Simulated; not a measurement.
**MoPd: the effect of functional**

Crystal: MoPd.

```
Pd Mo
1.0
     1.36891    0.79034    4.58200
    -1.36891    0.79034    4.58200
     0.00000   -1.58069    4.58200
Pd Mo
1 1
Cartesian
  0.0000 0.0000 6.8730
  0.0000 0.0000 0.0000
```

The cell comes from a database or a generator and needn't be the stable form of this composition.

The cell isn't the ideal one: volume scaled by 0.96.

Alike in all runs:

| Quantity | Value |
| --- | --- |
| Program | unnamed code |
| Task | single point |
| Potentials or basis | built-in PAW |
| k mesh | 11 × 11 × 11 |
| Occupations | fermi-dirac, width 0.05 eV |
| Spin | no spin polarisation |

One run gave: pressure -6.2 GPa. Which functional did it use?
A. r2SCAN
B. LDA
C. PBEsol

B.

```csv
functional,cutoff,pressure (GPa)
LDA,420 eV (not typed: the program's choice for these potentials),-6.2
PBEsol,420 eV (not typed: the program's choice for these potentials),-0.9
r2SCAN,500 eV (not typed: the program's choice for these potentials),3.9
```

Caveats: the PAW data sets come from PBE, with cores solved anew for the run's functional, which leaves a small shift of forces and pressure.

Runs at the PBE level aren't shown here.

Wall times with 2 atoms in the input: LDA single point, 6.9 s; PBEsol single point, 9.8 s; r2SCAN single point, 16 s. They ran on 2 threads of Intel Xeon at 2.5 GHz (Skylake/Cascade Lake). This isn't a like-for-like benchmark. The hosts were shared, so the times are rough. The program was a development build.
